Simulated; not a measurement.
# Hf5Re24: a trial structure relaxed, part 2 of 3

Aim: relax Hf5Re24 from this start, structure listed in a database for this formula (I-43m, No. 217), and see where it ends.

DFT PBE, scalar-relativistic, plane waves, PAW.

### Step 3. Full relaxation

Input file input.yaml:

```yaml
crystal:
  lattice:
    - [-4.8649109896, 4.8649109896, 4.8649109896]
    - [4.8649109896, -4.8649109896, 4.8649109896]
    - [4.8649109896, 4.8649109896, -4.8649109896]
  atoms:
    - { symbol: Hf, position: [0.0, 0.62789637, 0.0] }
    - { symbol: Hf, position: [0.0, 0.0, 0.0] }
    - { symbol: Hf, position: [0.37210363, 0.37210363, 0.37210363] }
    - { symbol: Hf, position: [0.62789637, 0.0, 0.0] }
    - { symbol: Hf, position: [0.0, 0.0, 0.62789637] }
    - { symbol: Re, position: [0.60402717, 0.60402717, 0.2808656] }
    - { symbol: Re, position: [0.80643873, 0.80643873, 0.18193883] }
    - { symbol: Re, position: [0.80643873, 0.18193883, 0.80643873] }
    - { symbol: Re, position: [0.2808656, 0.60402717, 0.60402717] }
    - { symbol: Re, position: [0.0, 0.67683843, 0.39597283] }
    - { symbol: Re, position: [0.32316157, 0.7191344, 0.32316157] }
    - { symbol: Re, position: [0.67683843, 0.0, 0.39597283] }
    - { symbol: Re, position: [0.6244999, 0.81806117, 0.6244999] }
    - { symbol: Re, position: [0.32316157, 0.32316157, 0.7191344] }
    - { symbol: Re, position: [0.3755001, 0.19356127, 0.0] }
    - { symbol: Re, position: [0.39597283, 0.0, 0.67683843] }
    - { symbol: Re, position: [0.0, 0.39597283, 0.67683843] }
    - { symbol: Re, position: [0.3755001, 0.0, 0.19356127] }
    - { symbol: Re, position: [0.6244999, 0.6244999, 0.81806117] }
    - { symbol: Re, position: [0.39597283, 0.67683843, 0.0] }
    - { symbol: Re, position: [0.81806117, 0.6244999, 0.6244999] }
    - { symbol: Re, position: [0.0, 0.3755001, 0.19356127] }
    - { symbol: Re, position: [0.0, 0.19356127, 0.3755001] }
    - { symbol: Re, position: [0.67683843, 0.39597283, 0.0] }
    - { symbol: Re, position: [0.18193883, 0.80643873, 0.80643873] }
    - { symbol: Re, position: [0.60402717, 0.2808656, 0.60402717] }
    - { symbol: Re, position: [0.7191344, 0.32316157, 0.32316157] }
    - { symbol: Re, position: [0.19356127, 0.3755001, 0.0] }
    - { symbol: Re, position: [0.19356127, 0.0, 0.3755001] }
basis:
  ecutwfc: 420
kpoints:
  mp_grid: { grid: [6, 6, 6] }
hamiltonian:
  xc: pbe
scf:
  occupations: { method: gaussian, width: 0.1 }
output:
  forces: true
  stress: true
  eigenvalues: true
  write_density: true
  write_potential: true
  elf: true
  volumetric_format: npy
relax:
  adjacent_minimum: "off"
  f_tol: 0.01
  max_steps: 80
  cell: { stress_tol: 0.05 }
```

Run with:

```bash
dft run input.yaml --threads 4 --pin off --max-ram 10240MiB --backend cpu --events-out ev --progress --plain --runs-dir out
```

Output:

```text
Warning: RAYON_NUM_THREADS=4 ignored (pool sized by the plan → 4); use --threads N
Engine: dft, aarch64-unknown-linux-gnu
Pseudopotentials: kind: paw
Pseudopotential: Hf, paw, valence charge 26, recommended cutoff 420 eV (normal), Hf.paw
Pseudopotential: Re, paw, valence charge 15, recommended cutoff 420 eV (normal), Re.paw
Functional definition: PBE
  parameter kappa = 0.804
  parameter beta = 0.06672455060314922
  exchange = pbe_x(kappa = kappa, mu = beta*pi^2/3)
  correlation = pbe_c(beta = beta)
Crystal: 29 atoms, lattice volume = 460.558 Å³
Basis set: ecut = 420 eV, 8949 PW (Γ), exchange–correlation on 120×120×120 points (8 copies of the dense FFT grid, shifted against one another)
Bands: 294, of which v1, the nominal top of the filled ones, is band 245 counted from 1 (244 counted from 0)
Symmetry: 24 space group operations
Space group: I-43m (ITA 217), of the structure as read, at distance tolerance 7.7e-5 Å
k-points: 16 of 216 (time reversal used)
Non-local potential: Hf, projectors of the file, l = 0: 3, l = 1: 2, l = 2: 2, l = 3: 3
Non-local potential: Re, projectors of the file, l = 0: 3, l = 1: 2, l = 2: 2, l = 3: 1
PAW form: soft (Blöchl's): semilocal exchange-correlation on the pseudo side does not see the compensation charge
PAW one-centre angular grid: Hf, 590 points (default); XC on 64 Gauss nodes
PAW one-centre angular grid: Re, 590 points (default); XC on 64 Gauss nodes
Initial density: superposition of atomic densities (neutral atoms: chi_scale 0, normalization atom), corrected by the library's trained network
Initial wavefunctions: pseudopotential atomic-orbital guess
Functional: x = pbe(κ = 0.804, μ = 0.2195149727645171), c = pbe(β = 0.06672455060314922)
SCF iter   1: F=—  HF=-339447.837702 eV  |F-HF|=—  |Δ(HF+E_count)|=         —  Δρ=9.74e-3  dr2=1.00e0  ethr=1.77e-3  ⟨swp⟩=4.9  Hψ=14855  notcnv=0  defer=6
preconditioner: auto → Kerker (q_TF=auto, 2.757 Å⁻¹)  [metal: Δε(μ)=0.007 eV  Ē_g=7.648 eV  σ=0.100 eV  W_gap=0.04  n_scr=176 (ndim 8)  ℏωp=27.8 eV  f_vac=0.000  D(μ)=23.83/eV (n_scr^D=224)]
SCF iter   2: F=—  HF=-339447.791312 eV  |F-HF|=—  |Δ(HF+E_count)|=   4.64e-2  Δρ=5.42e-3  dr2=3.48e-1  ethr=2.05e-4  ⟨swp⟩=1.0  Hψ=5424  notcnv=0  defer=41
SCF iter   3: F=—  HF=-339447.766874 eV  |F-HF|=—  |Δ(HF+E_count)|=   2.44e-2  Δρ=6.65e-4  dr2=5.34e-3  ethr=7.09e-5  ⟨swp⟩=2.0  Hψ=5200  notcnv=0  defer=41
SCF iter   4: F=—  HF=-339447.766133 eV  |F-HF|=—  |Δ(HF+E_count)|=   7.41e-4  Δρ=4.11e-4  dr2=1.46e-3  ethr=1.09e-6  ⟨swp⟩=2.1  Hψ=7695  notcnv=0  defer=41
SCF iter   5: F=—  HF=-339447.765205 eV  |F-HF|=—  |Δ(HF+E_count)|=   9.28e-4  Δρ=1.24e-4  dr2=1.00e-4  ethr=2.98e-7  ⟨swp⟩=2.0  Hψ=7680  notcnv=0  defer=41
SCF iter   6: F=—  HF=-339447.765227 eV  |F-HF|=—  |Δ(HF+E_count)|=   2.18e-5  Δρ=3.52e-5  dr2=4.86e-6  ethr=2.04e-8  ⟨swp⟩=2.0  Hψ=7680  notcnv=0  defer=41
SCF iter   7: F=—  HF=-339447.766550 eV  |F-HF|=—  |Δ(HF+E_count)|=   1.32e-3  Δρ=8.04e-6  dr2=3.29e-7  ethr=9.91e-10  ⟨swp⟩=2.0  Hψ=7963  notcnv=0  defer=44
SCF iter   8: F=—  HF=-339447.766551 eV  |F-HF|=—  |Δ(HF+E_count)|=   7.52e-8  Δρ=5.69e-6  dr2=1.64e-7  ethr=2.04e-11  ⟨swp⟩=12.0  Hψ=36348  notcnv=0
SCF iter   9: F=-339447.766550 eV  HF=-339447.766550 eV  |F-HF|=1.75e-8  |Δ(HF+E_count)|=   1.81e-7  Δρ=1.56e-6  dr2=1.01e-8  ethr=2.04e-11  ⟨swp⟩=8.8  Hψ=31264  notcnv=0
SCF 1 converged in 9 iterations: F = -339447.766550 eV  dr2 = 1.01e-8
relax step   1: F+E_penalty+E_count = -339447.76655033 eV  Δ(F+E_penalty+E_count) = +0.000e0 eV  max|allowed force component| = 5.618e-2 eV/Å  Δτ_max = 0.0000 Å  P = +3.413 GPa  Ω = 460.558 Å³  (9 SCF iters, dr2 threshold 1.00e-7 eV, accepted)
[... 15 lines left out ...]
relax step   2: F+E_penalty+E_count = -339447.28668851 eV  Δ(F+E_penalty+E_count) = +4.799e-1 eV  max|allowed force component| = 8.499e-2 eV/Å  Δτ_max = 0.0132 Å  P = -9.711 GPa  Ω = 481.915 Å³  energy of the carried Pulay correction = -1.941e-2 eV  (8 SCF iters, dr2 threshold 2.90e-6 eV, rejected (line search))
[... 16 lines left out ...]
relax step   3: F+E_penalty+E_count = -339447.81685135 eV  Δ(F+E_penalty+E_count) = -5.030e-2 eV  max|allowed force component| = 2.720e-2 eV/Å  Δτ_max = 0.0091 Å  P = -0.202 GPa  Ω = 465.904 Å³  energy of the carried Pulay correction = -4.942e-3 eV  (11 SCF iters, accepted)
[... 10 lines left out ...]
relax step   4: F+E_penalty+E_count = -339447.81769017 eV  Δ(F+E_penalty+E_count) = -8.388e-4 eV  max|allowed force component| = 3.142e-3 eV/Å  Δτ_max = 0.0016 Å  P = -0.079 GPa  Ω = 465.711 Å³  energy of the carried Pulay correction = -4.764e-3 eV  (6 SCF iters, dr2 threshold 1.02e-7 eV, accepted)
[... 11 lines left out ...]
relax step   5: F+E_penalty+E_count = -339447.81783148 eV  Δ(F+E_penalty+E_count) = -1.413e-4 eV  max|allowed force component| = 1.363e-3 eV/Å  Δτ_max = 0.0006 Å  P = +0.002 GPa  Ω = 465.595 Å³  energy of the carried Pulay correction = -4.658e-3 eV  (6 SCF iters, accepted)
[... 10 lines left out ...]
relax step   6: F+E_penalty+E_count = -339447.82227886 eV  Δ(F+E_penalty+E_count) = -4.447e-3 eV  max|allowed force component| = 1.382e-3 eV/Å  Δτ_max = 0.0000 Å  P = +0.002 GPa  Ω = 465.595 Å³  stress off target by 1.74e-3 GPa  SCF on the basis re-selected at this cell (its energy is not comparable with the rows above)  (6 SCF iters)
basis re-selected at this cell: Δ(F+E_penalty+E_count) = -4.447e-3 eV, ΔP = -0.000 GPa vs the last step (what re-selecting the basis moved, of the pressure what is left beyond the Pulay correction that the steps carried, after the strain that the cell walked since its last selection, with what the two solves' SCF thresholds leave and, on support functions, any second-order correction that the steps lacked; it is no measure of the basis error at this ecutwfc). This SCF's stress stands 1.74e-3 GPa from its target on what of the cell is left free (relax.cell.stress_tol is 5.00e-2 GPa) and its largest allowed force component is 1.38e-3 eV/Å (relax.f_tol is 1.00e-2 eV/Å): within both
SCF converged after 6 iterations
Free energy (F): -339447.822279 eV
Harris-Foulkes:  -339447.822279 eV  (|F-HF|=1.75e-10)
Internal energy: -339447.696787 eV  (E = F + TS)
E sigma→0 (E₀):  -339447.759533 eV
Entropy (-TS):   -0.125492 eV (-4.327 meV/atom)
Fermi energy:    23.161080 eV
--- Per-component energies (eV) ---
  E_band       = -1505.881017
  E_kinetic    = 15079.357066
  E_local      = -44623.722162  (includes V_loc(G=0)·N_el)
  E_nonlocal   = -5055.564530
  E_hartree    = 19025.961734
  E_xc         = -11191.797136
  E_vxc        = -8623.315584  (∫ρ·V_xc dr)
  E_paw        = -242455.444679  (= ΣΔE_a)
  E_vpaw       = 3665.441980  (= ΣTr[D̂ρ^β])
  E_aug_tail   = -0.001725  (compensation charges beyond the density's cutoff)
  E_ewald      = -70226.485354
  E_smearing   = -0.125492  (= −TS)
  E_closure    = -0.000000  (closes the sum)
  Σ components = -339447.822279   (vs F -339447.822279, Δ=0.00e0)
--- Forces (eV/Å), atoms counted from 1 ---
  atom   1  Hf     0.00062682    -0.00062682     0.00062682
  atom   2  Hf    -0.00000000    -0.00000000     0.00000000
  atom   3  Hf    -0.00062682    -0.00062682    -0.00062682
  atom   4  Hf    -0.00062682     0.00062682     0.00062682
  atom   5  Hf     0.00062682     0.00062682    -0.00062682
  atom   6  Re     0.00015149     0.00015149    -0.00138191
  atom   7  Re    -0.00000033    -0.00000033     0.00098605
  atom   8  Re    -0.00000033     0.00098605    -0.00000033
  atom   9  Re    -0.00138191     0.00015149     0.00015149
  atom  10  Re     0.00138191    -0.00015149     0.00015149
  atom  11  Re    -0.00015149    -0.00138191    -0.00015149
  atom  12  Re    -0.00015149     0.00138191     0.00015149
  atom  13  Re     0.00000033     0.00098605     0.00000033
  atom  14  Re    -0.00015149    -0.00015149    -0.00138191
  atom  15  Re     0.00000033    -0.00000033    -0.00098605
  atom  16  Re     0.00015149     0.00138191    -0.00015149
  atom  17  Re     0.00138191     0.00015149    -0.00015149
  atom  18  Re     0.00000033    -0.00098605    -0.00000033
  atom  19  Re     0.00000033     0.00000033     0.00098605
  atom  20  Re     0.00015149    -0.00015149     0.00138191
  atom  21  Re     0.00098605     0.00000033     0.00000033
  atom  22  Re    -0.00098605     0.00000033    -0.00000033
  atom  23  Re    -0.00098605    -0.00000033     0.00000033
  atom  24  Re    -0.00015149     0.00015149     0.00138191
  atom  25  Re     0.00098605    -0.00000033    -0.00000033
  atom  26  Re     0.00015149    -0.00138191     0.00015149
  atom  27  Re    -0.00138191    -0.00015149    -0.00015149
  atom  28  Re    -0.00000033     0.00000033    -0.00098605
  atom  29  Re    -0.00000033    -0.00098605     0.00000033
  max |Σ_I F_I| component: 7.25e-17 eV/Å
--- Stress (GPa, compression-positive) ---
        0.001743      -0.000000      -0.000000
        0.000000       0.001743      -0.000000
       -0.000000      -0.000000       0.001743
  P = ⅓ Tr σ = 0.0017 GPa (0.017 kbar)
--- Band table (eV; the first three rows and the last of 16) ---
  k-point 0: bands = ["-56.9666", "-56.9200", "-56.9200", "-56.9200", "-56.9072", "-56.9072", "-56.8824", "-56.8824", "-56.8824", "-56.8705", "-56.8705", "-56.8705", "-56.8478", "-56.8412", "-56.8412", "-56.8322", "-56.8322", "-56.8322", "-56.8261", "-56.8261", "-56.8261", "-56.8111", "-56.8111", "-56.8111", "-38.7200", "-38.4692", "-38.4692", "-38.4692", "-38.4684", "-19.4381", "-19.2767", "-19.2767", "-19.2767", "-19.2590", "-19.2590", "-19.2416", "-19.2416", "-19.2416", "-19.1510", "-19.1510", "-19.1395", "-19.1395", "-19.1395", "-19.1191", "-19.0822", "-19.0822", "-19.0822", "-19.0405", "-19.0405", "-19.0405", "-19.0005", "-19.0005", "-18.9547", "-18.9547", "-18.9547", "-18.8948", "-18.8948", "-18.8948", "-18.8205", "-18.8205", "-18.7544", "-18.7441", "-18.7441", "-18.7441", "-18.6384", "-18.6369", "-18.6369", "-18.6351", "-18.6351", "-18.6351", "-18.6328", "-18.6328", "-18.6328", "-18.6045", "-18.5978", "-18.5978", "-18.5978", "-18.5634", "-18.5634", "-18.5634", "-18.5480", "-18.5480", "-18.5480", "-18.5244", "-18.5073", "-18.5073", "-18.5073", "-18.3750", "-18.3750", "-18.3642", "-18.3642", "-18.3642", "-18.3480", "-18.3480", "-18.3480", "-18.3158", "-18.3158", "-18.3158", "-18.2959", "-18.2959", "-18.2959", "-7.4744", "-7.4744", "-7.4744", "-7.2121", "-7.1870", "-7.1870", "-7.1870", "-7.1866", "-7.1866", "-7.1866", "-7.1823", "-7.1823", "-7.1420", "-7.1420", "-7.1420", "11.3166", "11.3239", "11.3239", "11.3239", "11.3272", "11.3272", "11.3272", "11.5659", "11.5669", "11.5669", "11.5669", "11.5729", "11.5729", "11.5729", "11.5736", "11.5736", "11.5749", "11.5749", "11.5749", "11.5838", "11.5838", "11.5838", "11.5839", "11.5839", "11.5839", "11.5841", "11.5841", "11.5867", "11.5867", "11.5867", "11.5885", "11.5885", "11.5885", "11.5886", "11.5887", "13.6225", "16.8515", "16.8515", "16.8515", "17.0021", "17.0021", "17.0021", "17.1044", "17.1432", "17.1432", "17.3083", "17.3083", "17.3083", "17.6063", "17.6063", "17.6063", "17.6082", "17.6082", "17.7261", "18.0406", "18.0406", "18.0406", "18.4327", "18.5029", "18.5029", "18.5029", "18.7342", "18.7342", "18.7342", "18.7580", "19.0782", "19.0782", "19.0782", "19.1254", "19.1254", "19.1254", "19.1437", "19.1437", "19.4130", "19.5780", "19.5780", "19.6390", "19.6390", "19.6390", "19.6711", "19.6711", "19.6711", "20.0392", "20.0392", "20.0392", "20.2249", "20.2249", "20.2249", "20.2299", "20.2299", "20.2666", "20.2666", "20.2666", "20.6358", "20.6358", "20.6358", "20.8613", "20.9988", "20.9988", "20.9988", "21.0306", "21.1181", "21.1181", "21.1181", "21.1290", "21.1290", "21.2077", "21.4559", "21.4559", "21.4559", "21.6434", "21.6434", "21.6955", "21.6955", "21.6955", "22.0257", "22.0257", "22.2963", "22.2963", "22.2963", "22.7412", "22.8107", "22.8107", "22.8193", "22.8193", "22.8193", "23.0331", "23.0331", "23.0331", "23.0911", "23.0911", "23.0911", "23.3809", "23.3809", "23.3809", "23.6116", "23.6116", "24.1324", "24.1324", "24.1324", "24.4065", "24.4065", "24.4065", "24.5297", "24.5297", "24.5297", "24.5310", "24.5310", "24.9180", "24.9180", "24.9180", "25.1555", "25.1555", "25.1555", "25.3655", "25.4655", "25.4655", "25.4655", "25.5529", "25.5529", "25.7183", "25.7183", "25.7183", "25.7233", "25.7233", "25.7233", "26.0379", "26.0379", "26.1313", "26.1313", "26.1313", "26.1733", "26.3000", "26.5252", "26.5252", "26.5252", "26.7195", "26.7195"]
[... 3 lines left out ...]
--- Relaxed structure (5 steps of the walk, 4 accepted, 1 SCFs on fresh bases) ---
  F+E_penalty+E_count = -339447.82227886 eV   max|allowed force component| = 1.382e-3 eV/Å   (the final SCF, on the basis selected at the relaxed cell)
  cell:  # Å, volume = 465.5953 Å³
    - [-4.882581833434624, 4.882581833434624, 4.882581833434624]
    - [4.882581833434624, -4.882581833434624, 4.882581833434624]
    - [4.882581833434624, 4.882581833434624, -4.882581833434624]
  atoms:
    - { symbol: Hf, position: [0.0, 0.628813054581918, 0.0] }
    - { symbol: Hf, position: [-6.742285881843669e-21, -2.358299104530895e-20, -1.005639256641867e-20] }
    - { symbol: Hf, position: [0.37118694541808195, 0.37118694541808195, 0.37118694541808195] }
    - { symbol: Hf, position: [0.628813054581918, 0.0, 0.0] }
    - { symbol: Hf, position: [0.0, 0.0, 0.628813054581918] }
    - { symbol: Re, position: [0.6040749878002635, 0.6040749878002635, 0.2808884203037135] }
    - { symbol: Re, position: [0.8062266356410526, 0.8062266356410526, 0.18227404832149166] }
    - { symbol: Re, position: [0.8062266356410526, 0.1822740483214917, 0.8062266356410526] }
    - { symbol: Re, position: [0.2808884203037135, 0.6040749878002635, 0.6040749878002635] }
    - { symbol: Re, position: [0.0, 0.67681343250345, 0.3959250121997366] }
    - { symbol: Re, position: [0.32318656749655, 0.7191115796962865, 0.32318656749655] }
    - { symbol: Re, position: [0.67681343250345, 0.0, 0.3959250121997366] }
    - { symbol: Re, position: [0.6239525873195608, 0.8177259516785083, 0.6239525873195608] }
    - { symbol: Re, position: [0.32318656749655, 0.32318656749655, 0.7191115796962865] }
    - { symbol: Re, position: [0.37604741268043923, 0.1937733643589476, 0.0] }
    - { symbol: Re, position: [0.3959250121997366, 0.0, 0.67681343250345] }
    - { symbol: Re, position: [0.0, 0.3959250121997366, 0.67681343250345] }
    - { symbol: Re, position: [0.37604741268043923, 0.0, 0.1937733643589476] }
    - { symbol: Re, position: [0.6239525873195608, 0.6239525873195608, 0.8177259516785083] }
    - { symbol: Re, position: [0.3959250121997366, 0.67681343250345, 0.0] }
    - { symbol: Re, position: [0.8177259516785083, 0.6239525873195608, 0.6239525873195608] }
    - { symbol: Re, position: [0.0, 0.37604741268043923, 0.1937733643589476] }
    - { symbol: Re, position: [0.0, 0.1937733643589476, 0.37604741268043923] }
    - { symbol: Re, position: [0.67681343250345, 0.3959250121997366, 0.0] }
    - { symbol: Re, position: [0.1822740483214917, 0.8062266356410526, 0.8062266356410526] }
    - { symbol: Re, position: [0.6040749878002635, 0.2808884203037135, 0.6040749878002635] }
    - { symbol: Re, position: [0.7191115796962865, 0.32318656749655, 0.32318656749655] }
    - { symbol: Re, position: [0.1937733643589476, 0.37604741268043923, 0.0] }
    - { symbol: Re, position: [0.1937733643589476, 0.0, 0.37604741268043923] }
```

Wall time 14 min (4 threads of Arm Neoverse V2, shared host); peak memory 3.7 GiB.

Step by step:

```
step  energy from step 1 (eV/cell)  largest force component (eV/Å)  pressure (GPa)  volume (Å³)
   1                        0.0000                          0.0562            3.41       460.56
   2                        0.4799                          0.0850           -9.71       481.92
   3                       -0.0503                          0.0272           -0.20       465.90
   4                       -0.0511                          0.0031           -0.08       465.71
   5                       -0.0513                          0.0014            0.00       465.60
   6                       -0.0557                          0.0014            0.00       465.60
```

Step 1 is the start. Step 6 repeats the geometry before it on a plane-wave basis chosen anew for that cell, so its energy need not be comparable with the rows above. Step 2 was tried and not accepted.

|  | before | after | change |
| --- | --- | --- | --- |
| a (Å) | 8.426 | 8.457 | +0.4 % |
| b (Å) | 8.426 | 8.457 | +0.4 % |
| c (Å) | 8.426 | 8.457 | +0.4 % |
| volume (Å³/atom) | 15.88 | 16.06 | +1.1 % |
| shortest distance (Å) | 2.503 | 2.517 | +0.5 % |
| space group (0.01 Å) | I-43m | I-43m | same |

Forces and stress were held to the start's 24 operations: a distortion of lower symmetry was not tested.

Density in a lattice plane of the grid's cell (edges 8.46 and 8.46 Å, at 0.000 of the third edge), which holds Hf and Re.

Values in e/Å³, 12 rows by 12 columns:
```
 4.81  0.40  0.27  0.45  0.40  0.25  0.52  5.16  1.91  0.22  0.23  2.34
 0.18  0.20  0.29  0.38  0.37  0.39  0.38  0.29  0.27  0.32  0.27  0.23
 0.63  0.63  0.23  0.27  1.03  4.29  1.24  0.32  0.46  0.59  0.32  0.22
22.61  5.45  0.21  0.34  5.02  6.80  1.12  0.30  0.48  0.46  0.27  1.91
18.73  1.42  0.21  0.43  1.98  1.28  0.24  0.20  0.30  0.32  0.29  5.16
 0.48  0.23  0.46  0.89  0.49  0.22  0.15  0.24  1.12  1.24  0.38  0.52
 0.25  0.54  5.70  5.40  0.47  0.20  0.22  1.28  6.80  4.29  0.39  0.25
 0.40  1.26  6.52  3.00  0.50  0.47  0.49  1.98  5.02  1.03  0.37  0.40
 0.34  0.43  0.71  0.61  3.00  5.40  0.89  0.43  0.34  0.27  0.38  0.45
 0.23  0.25  0.27  0.71  6.52  5.70  0.46  0.21  0.21  0.23  0.29  0.27
 4.78  2.34  0.25  0.43  1.26  0.54  0.23  1.42  5.45  0.63  0.20  0.40
35.50  4.78  0.23  0.34  0.40  0.25  0.48 18.73 22.61  0.63  0.18  4.81
```
Columns run along the first of these edges and rows up along the second, over one cell in 12 and 12 even steps from the bottom left corner. Atoms in the plane (fractional): Hf at (1.00, 1.00), Hf at (0.63, 0.00), Hf at (1.00, 0.63), Re at (0.68, 0.40), Re at (0.40, 0.68), Re at (0.38, 0.19), Re at (0.19, 0.38).

ELF in the same plane.

Ten even steps from ' ' (0.11) to '@' (0.85):
```
@@%%--  --==========--  ..##@@@@%%--  ..  ::%%@@
++..  --++++====--====::..--++==::  --==..  --**
    --++**++======++==--::..    ::==++++==..    
    ..--++========::::--::--======++++++++++--..
..::..  ..--==::--**%%##==::++++==++++++++++..  
@@@@##..  ::..::##**++%%==::++====++++++++::..**
@@@@%%..  ::..==%%++####::::==--======++--  **@@
@@@@++  ..--::--####**::..::::--==++++++....%%@@
%%==  ..----====--::........::::--------....**%%
    ......::--------::..........--====::::......
::::..::**####==..::::........**%%%%%%------::..
==--::####==%%==..::::::::..==%%--++##::--++====
++----##****##------..::----**%%##%%==::++======
++--::**%%**====--::--::--====++++::::==========
++--....::--++==**%%%%**--==::....::============
==--::::==++::++##::##**::----::..::--==++++====
      ..----..**%%##%%--..::..      ..==**++==..
==**--  ..::..--++==::....  ..==**==....==--  ..
@@@@%%::  ----::::::--::  ::%%@@@@%%::  ..  --%%
%%@@##....==++++++++==..  ##@@%%@@%%..    ..##@@
```
Columns run along the first of these edges and rows up along the second, over one cell in 24 and 20 even steps from the bottom left corner. Atoms in the plane (fractional): Hf at (1.00, 1.00), Hf at (0.63, 0.00), Hf at (1.00, 0.63), Re at (0.68, 0.40), Re at (0.40, 0.68), Re at (0.38, 0.19), Re at (0.19, 0.38).

Both are smooth fields of the valence electrons: close to the nuclei they are not physical.

Maxima of ELF outside the ion cores: 0.57 between the atoms, 1.7 Å from Re; 0.46 on the Re–Re line, 1.2 Å from Re.

[end of part 2 of 3]
